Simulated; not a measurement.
# MoRu (P-6m2): settings compared

Aim: see how the results for MoRu move with the level of theory and the settings. Levels: r2SCAN, PBE. Tasks: single point, equation of state, phonons.

Program: an electronic-structure code. These are calculated values, not measurements. Logs are shortened: lines on timing, memory, paths and dates and some standing lists are left out, and cuts for length are marked.

### Step 1. The structure

Symmetry: P-6m2, No. 187, hexagonal system. The conventional cell has a = 2.777 Å, b = 2.777 Å, c = 4.464 Å, α = 90.00°, β = 90.00°, γ = 120.00°. Ru (site symmetry -6m2) has 6 Mo at 2.75 Å and 6 Ru at 2.78 Å as nearest neighbours. Around Mo (site symmetry -6m2) lie 6 Ru at 2.75 Å and 6 Mo at 2.78 Å.

The cell comes from a database or a generator and needn't be the stable form of this composition.

### Step 2. Single point, r2SCAN, 14.02 Å³/atom (volume scaled by 0.94)

Input file input.yaml:

```yaml
crystal:
  lattice:
    - [2.7207169523, 0.0, 0.0]
    - [-1.3603584762, 2.3562099972, 0.0]
    - [0.0, 0.0, 4.3725853706]
  atoms:
    - { symbol: Ru, position: [0.3333333333, 0.6666666667, 0.5] }
    - { symbol: Mo, position: [0.6666666667, 0.3333333333, 0.0] }
hamiltonian:
  xc: r2scan
  pseudopotentials: { kind: paw }
kpoints:
  mp_grid: { grid: [11, 11, 6] }
scf:
  occupations: { method: fermi_dirac, width: 0.05 }
output:
  forces: true
  stress: true
  eigenvalues: true
```

Potentials or basis: built-in PAW.

The run is started by

```bash
$ dft run input.yaml --threads 2 --pin off --max-ram 5632MiB --backend cpu --events-out ev --progress --plain --runs-dir out
```

Output:

```text
Warning: RAYON_NUM_THREADS=2 ignored (pool sized by the plan → 2); use --threads N
Engine: dft, x86_64-unknown-linux-gnu
Pseudopotentials: kind: paw
Pseudopotential: Ru, paw, valence charge 16, recommended cutoff 500 eV (meta_gga), Ru.paw
Pseudopotential: Mo, paw, valence charge 14, recommended cutoff 500 eV (meta_gga), Mo.paw
Functional definition: r2SCAN
  parameter k0 = 0.174
  parameter k1 = 0.065
  parameter a1 = 4.9479
  exchange = r2scan_x(k0 = k0, k1 = k1, a1 = a1)
  correlation = r2scan_c
Crystal: 2 atoms, lattice volume = 28.031 Å³
Basis set: ecut = 500 eV, 699 PW (Γ), exchange–correlation on 80×80×128 points (64 copies of the dense FFT grid, shifted against one another)
Bands: 19, of which v1, the nominal top of the filled ones, is band 15 counted from 1 (14 counted from 0)
Symmetry: 12 space group operations
Space group: P-6m2 (ITA 187), of the structure as read, at distance tolerance 3.0e-5 Å
k-points: 64 of 726 (time reversal used)
Non-local potential: Ru, projectors of the file, l = 0: 3, l = 1: 2, l = 2: 2, l = 3: 1
Non-local potential: Mo, projectors of the file, l = 0: 3, l = 1: 2, l = 2: 2, l = 3: 1
PAW form: soft (Blöchl's): semilocal exchange-correlation on the pseudo side does not see the compensation charge
PAW frozen core: Ru, regenerated for the run's functional (the file was generated under x = pbe(κ = 0.804, μ = 0.2195149727645171), c = pbe(β = 0.06672455060314922))
PAW frozen core: Mo, regenerated for the run's functional (the file was generated under x = pbe(κ = 0.804, μ = 0.2195149727645171), c = pbe(β = 0.06672455060314922))
PAW one-centre angular grid: Ru, 590 points (default); XC on 160 Gauss nodes
PAW one-centre angular grid: Mo, 590 points (default); XC on 160 Gauss nodes
Initial density: superposition of atomic densities (neutral atoms: chi_scale 0, normalization atom), corrected by the library's trained network
Initial wavefunctions: pseudopotential atomic-orbital guess
Functional: x = r2scan, c = r2scan; τ floored in thin density (d = 2e-4 eV/Å³)
SCF iter   1: F=—  HF=-10858.068806 eV  |F-HF|=—  |Δ(HF+E_count)|=         —  Δρ=1.54e-2  dr2=7.27e-2  dr2_τ=2.45e-2  ethr=1.77e-3  ⟨swp⟩=5.3  Hψ=5509  notcnv=0
preconditioner: auto → none  [metal: Δε(μ)=0.018 eV  Ē_g=5.620 eV  σ=0.050 eV  W_gap=0.09  n_scr=8 (ndim 8)  ℏωp=26.2 eV  f_vac=0.000  D(μ)=2.25/eV (n_scr^D=22)  sad-step TF]
SCF iter   2: F=—  HF=-10858.079726 eV  |F-HF|=—  |Δ(HF+E_count)|=   1.09e-2  Δρ=8.94e-3  dr2=2.19e-2  dr2_τ=5.23e-3  ethr=2.42e-4  ⟨swp⟩=2.0  Hψ=1957  notcnv=0  defer=1
SCF iter   3: F=—  HF=-10858.087717 eV  |F-HF|=—  |Δ(HF+E_count)|=   7.99e-3  Δρ=1.15e-2  dr2=9.34e-2  dr2_τ=4.56e-3  ethr=7.29e-5  ⟨swp⟩=2.0  Hψ=1908  notcnv=0  defer=1  recentre
SCF iter   4: F=—  HF=-10858.079918 eV  |F-HF|=—  |Δ(HF+E_count)|=   7.80e-3  Δρ=4.80e-3  dr2=2.63e-3  dr2_τ=1.58e-4  ethr=7.29e-5  ⟨swp⟩=2.1  Hψ=1824  notcnv=0  defer=1
SCF iter   5: F=—  HF=-10858.081015 eV  |F-HF|=—  |Δ(HF+E_count)|=   1.10e-3  Δρ=3.11e-4  dr2=2.21e-5  dr2_τ=7.85e-6  ethr=8.76e-6  ⟨swp⟩=2.4  Hψ=2095  notcnv=0  defer=1
SCF iter   6: F=—  HF=-10858.081023 eV  |F-HF|=—  |Δ(HF+E_count)|=   8.40e-6  Δρ=1.37e-4  dr2=4.37e-6  dr2_τ=4.35e-7  ethr=7.38e-8  ⟨swp⟩=2.5  Hψ=2118  notcnv=0  defer=1
SCF iter   7: F=—  HF=-10858.081026 eV  |F-HF|=—  |Δ(HF+E_count)|=   2.68e-6  Δρ=3.94e-5  dr2=7.65e-7  dr2_τ=5.36e-8  ethr=1.46e-8  ⟨swp⟩=2.6  Hψ=1983  notcnv=0  defer=1
SCF iter   8: F=-10858.081026 eV  HF=-10858.081026 eV  |F-HF|=1.02e-9  |Δ(HF+E_count)|=   1.80e-8  Δρ=7.14e-6  dr2=6.60e-9  dr2_τ=1.81e-9  ethr=3.33e-10  ⟨swp⟩=3.3  Hψ=4768  notcnv=0
SCF 1 converged in 8 iterations: F = -10858.081026 eV  dr2 = 6.60e-9
SCF converged after 8 iterations
Free energy (F): -10858.081026 eV
Harris-Foulkes:  -10858.081026 eV  (|F-HF|=1.02e-9)
Internal energy: -10858.063328 eV  (E = F + TS)
E sigma→0 (E₀):  -10858.072177 eV
Entropy (-TS):   -0.017698 eV (-8.849 meV/atom)
Fermi energy:    22.800177 eV
--- Per-component energies (eV) ---
  E_band       = -108.661906
  E_kinetic    = 958.981202
  E_local      = -2017.838937  (includes V_loc(G=0)·N_el)
  E_nonlocal   = 486.278238
  E_hartree    = 663.627388
  E_xc         = -364.114424
  E_vxc        = -525.497141  (∫ρ·V_xc dr)
  E_paw        = -6696.749550  (= ΣΔE_a)
  E_vpaw       = -373.898952  (= ΣTr[D̂ρ^β])
  E_aug_tail   = 0.000101  (compensation charges beyond the density's cutoff)
  E_vtau       = 36.058107  (kinetic-family band-sum trace: ∫τ·v_τ [+ j·A + Jᵃ·Aᵃ] dr)
  E_ewald      = -3887.715185
  E_core_change = -0.532159  (= ΣΔE_core)
  E_smearing   = -0.017698  (= −TS)
  E_closure    = 0.000000  (closes the sum)
  Σ components = -10858.081026   (vs F -10858.081026, Δ=0.00e0)
--- Forces (eV/Å), atoms counted from 1 ---
  atom   1  Ru    -0.00000000     0.00000000     0.00000000
  atom   2  Mo     0.00000000    -0.00000000     0.00000000
  max |Σ_I F_I| component: 1.62e-17 eV/Å
--- Stress (GPa, compression-positive) ---
       12.319049       0.000000       0.000000
        0.000000      12.319049       0.000000
        0.000000       0.000000      10.350535
  P = ⅓ Tr σ = 11.6629 GPa (116.629 kbar)
--- Band table (eV; the first three rows and the last of 64) ---
  k-point 0: bands = ["-51.8702", "-39.8546", "-21.1422", "-20.6958", "-20.6958", "-13.1970", "-12.3600", "-12.3600", "15.1192", "17.0372", "20.7914", "20.7914", "21.2411", "22.3870", "22.3870", "22.4372", "22.4372", "24.6468", "26.1210"]
  k-point 1: bands = ["-51.8701", "-39.8559", "-21.1272", "-20.6956", "-20.6956", "-13.2247", "-12.3605", "-12.3605", "15.4438", "17.1416", "20.7056", "20.7056", "21.0615", "21.9248", "21.9248", "23.0625", "23.0625", "23.7875", "26.1400"]
  k-point 2: bands = ["-51.8697", "-39.8584", "-21.0972", "-20.6952", "-20.6952", "-13.2802", "-12.3615", "-12.3615", "16.2800", "17.3516", "20.5998", "20.5998", "20.6639", "21.5211", "21.5211", "22.1461", "23.8282", "23.8282", "26.0654"]
  k-point 63: bands = ["-51.7469", "-39.5680", "-21.3068", "-21.1543", "-20.9799", "-13.5398", "-13.2548", "-12.9920", "18.4509", "18.4539", "19.3081", "19.4951", "20.5284", "21.3473", "22.7949", "23.1434", "25.2919", "26.3410", "31.3837"]
```

It took 4.5 s on 2 threads of Intel Xeon at 2.70GHz, shared host; peak memory 0.43 GiB.

Results:

- Free energy: -10858.0810 eV
- Pressure: 11.7 GPa
- Band gap on the k mesh: none (metal or under the smearing width)

Caveat: the PAW data sets come from PBE, with cores solved anew for the run's functional, which leaves a small shift of forces and pressure.

### Step 3. Single point, r2SCAN, 14.31 Å³/atom (volume scaled by 0.96)

Changes to input.yaml since step 2:

```diff
@@ -2,5 +2,5 @@
   lattice:
-    - [2.7207169523, 0.0, 0.0]
-    - [-1.3603584762, 2.3562099972, 0.0]
-    - [0.0, 0.0, 4.3725853706]
+    - [2.7398775621, 0.0, 0.0]
+    - [-1.3699387811, 2.3728035721, 0.0]
+    - [0.0, 0.0, 4.4033792399]
   atoms:
```

Potentials or basis: built-in PAW.

The run is started by

```bash
$ dft run input.yaml --threads 2 --pin off --max-ram 5632MiB --backend cpu --events-out ev --progress --plain --runs-dir out
```

It took 4.9 s on 2 threads of Intel Xeon at 2.70GHz, shared host; peak memory 0.43 GiB.

Results (log left out):

| Property | Result |
| --- | --- |
| Free energy | -10858.1113 eV |
| Pressure | 4.7 GPa |
| Band gap on the k mesh | none (metal or under the smearing width) |

Caveat: the PAW data sets come from PBE, with cores solved anew for the run's functional, which leaves a small shift of forces and pressure.

### Step 4. Single point, r2SCAN, 14.61 Å³/atom (volume scaled by 0.98)

Changes to input.yaml since step 3:

```diff
@@ -2,5 +2,5 @@
   lattice:
-    - [2.7398775621, 0.0, 0.0]
-    - [-1.3699387811, 2.3728035721, 0.0]
-    - [0.0, 0.0, 4.4033792399]
+    - [2.7587738666, 0.0, 0.0]
+    - [-1.3793869333, 2.3891682518, 0.0]
+    - [0.0, 0.0, 4.4337483322]
   atoms:
```

The run is started by

```bash
$ dft run input.yaml --threads 2 --pin off --max-ram 5632MiB --backend cpu --events-out ev --progress --plain --runs-dir out
```

Wall time 5.7 s (2 threads of Intel Xeon at 2.70GHz, shared host); peak memory 0.47 GiB.

The run converged. Its results:

| Quantity | Value |
| --- | --- |
| Free energy | -10858.1170 eV |
| Pressure | -1.5 GPa |
| Band gap on the k mesh | none (metal or under the smearing width) |

Caveat: the PAW data sets come from PBE, with cores solved anew for the run's functional, which leaves a small shift of forces and pressure.

### Step 5. Single point, r2SCAN, 14.91 Å³/atom

Changes to input.yaml since step 4:

```diff
@@ -2,5 +2,5 @@
   lattice:
-    - [2.7587738666, 0.0, 0.0]
-    - [-1.3793869333, 2.3891682518, 0.0]
-    - [0.0, 0.0, 4.4337483322]
+    - [2.777414796, 0.0, 0.0]
+    - [-1.388707398, 2.4053117702, 0.0]
+    - [0.0, 0.0, 4.463707]
   atoms:
```

The run is started by

```bash
$ dft run input.yaml --threads 2 --pin off --max-ram 5632MiB --backend cpu --events-out ev --progress --plain --runs-dir out
```

It took 3.8 s on 2 threads of Intel Xeon at 2.70GHz, shared host; peak memory 0.47 GiB.

The run converged. Its results:

```yaml
Free_energy: -10858.1009 eV
Pressure: -7.1 GPa
Band_gap_on_the_k_mesh: none (metal or under the smearing width)
```

Caveat: the PAW data sets come from PBE, with cores solved anew for the run's functional, which leaves a small shift of forces and pressure.

### Step 6. Single point, r2SCAN, 15.21 Å³/atom (volume scaled by 1.02)

Changes to input.yaml since step 5:

```diff
@@ -2,5 +2,5 @@
   lattice:
-    - [2.777414796, 0.0, 0.0]
-    - [-1.388707398, 2.4053117702, 0.0]
-    - [0.0, 0.0, 4.463707]
+    - [2.7958088075, 0.0, 0.0]
+    - [-1.3979044038, 2.4212414515, 0.0]
+    - [0.0, 0.0, 4.493268835]
   atoms:
@@ -19 +19,5 @@
   eigenvalues: true
+  write_density: true
+  write_potential: true
+  elf: true
+  volumetric_format: npy
```

Potentials or basis: built-in PAW.

The run is started by

```bash
$ dft run input.yaml --threads 2 --pin off --max-ram 5632MiB --backend cpu --events-out ev --progress --plain --runs-dir out
```

It took 7.2 s on 2 threads of Intel Xeon at 2.70GHz, shared host; peak memory 0.47 GiB.

The run converged. Its results:

| Item | Value |
| --- | --- |
| Free energy | -10858.0651 eV |
| Pressure | -12.0 GPa |
| Band gap on the k mesh | none (metal or under the smearing width) |

Caveat: the PAW data sets come from PBE, with cores solved anew for the run's functional, which leaves a small shift of forces and pressure.

### Step 7. Single point, r2SCAN, 15.51 Å³/atom (volume scaled by 1.04)

Changes to input.yaml since step 6:

```diff
@@ -2,5 +2,5 @@
   lattice:
-    - [2.7958088075, 0.0, 0.0]
-    - [-1.3979044038, 2.4212414515, 0.0]
-    - [0.0, 0.0, 4.493268835]
+    - [2.8139639189, 0.0, 0.0]
+    - [-1.4069819594, 2.4369642391, 0.0]
+    - [0.0, 0.0, 4.5224467229]
   atoms:
```

The run is started by

```bash
$ dft run input.yaml --threads 2 --pin off --max-ram 5632MiB --backend cpu --events-out ev --progress --plain --runs-dir out
```

Wall time 5.5 s (2 threads of Intel Xeon at 2.70GHz, shared host); peak memory 0.47 GiB.

Results (log left out):

```yaml
Free_energy: -10858.0119 eV
Pressure: -16.5 GPa
Band_gap_on_the_k_mesh: none (metal or under the smearing width)
```

Caveat: the PAW data sets come from PBE, with cores solved anew for the run's functional, which leaves a small shift of forces and pressure.

### Step 8. Single point, r2SCAN, 15.80 Å³/atom (volume scaled by 1.06)

Changes to input.yaml since step 7:

```diff
@@ -2,5 +2,5 @@
   lattice:
-    - [2.8139639189, 0.0, 0.0]
-    - [-1.4069819594, 2.4369642391, 0.0]
-    - [0.0, 0.0, 4.5224467229]
+    - [2.8318877392, 0.0, 0.0]
+    - [-1.4159438696, 2.4524867228, 0.0]
+    - [0.0, 0.0, 4.5512528927]
   atoms:
@@ -19,5 +19 @@
   eigenvalues: true
-  write_density: true
-  write_potential: true
-  elf: true
-  volumetric_format: npy
```

The run is started by

```bash
$ dft run input.yaml --threads 2 --pin off --max-ram 5632MiB --backend cpu --events-out ev --progress --plain --runs-dir out
```

Run time: 6 s. Hardware: 2 threads of Intel Xeon at 2.70GHz, shared host; peak memory 0.47 GiB.

Results (log left out):

| Quantity | Value |
| --- | --- |
| Free energy | -10857.9430 eV |
| Pressure | -20.5 GPa |
| Band gap on the k mesh | none (metal or under the smearing width) |

Caveat: the PAW data sets come from PBE, with cores solved anew for the run's functional, which leaves a small shift of forces and pressure.

### Step 9. Equation of state, r2SCAN

Potentials or basis: built-in PAW.

No new run: the results of the series are fitted here.

What came out:

```yaml
Equilibrium_volume: 14.54 Å³/atom
Bulk_modulus_at_fixed_shape_and_positions: 295 GPa
Pressure_derivative_of_the_bulk_modulus: 4.5
```

Energy against volume, from the lowest point:
```csv
volume (Å³/atom),energy (meV/atom)
14.015,18.00
14.314,2.88
14.612,0.00
14.910,8.08
15.208,25.95
15.506,52.58
15.805,87.03
```

Caveat: the cell was scaled at fixed shape and fractional positions, which overstates the stiffness of a crystal with free parameters, most of all of layers and chains; the PAW data sets were made with another functional, which shifts forces and pressure a little.

[end of part 1 of 2]
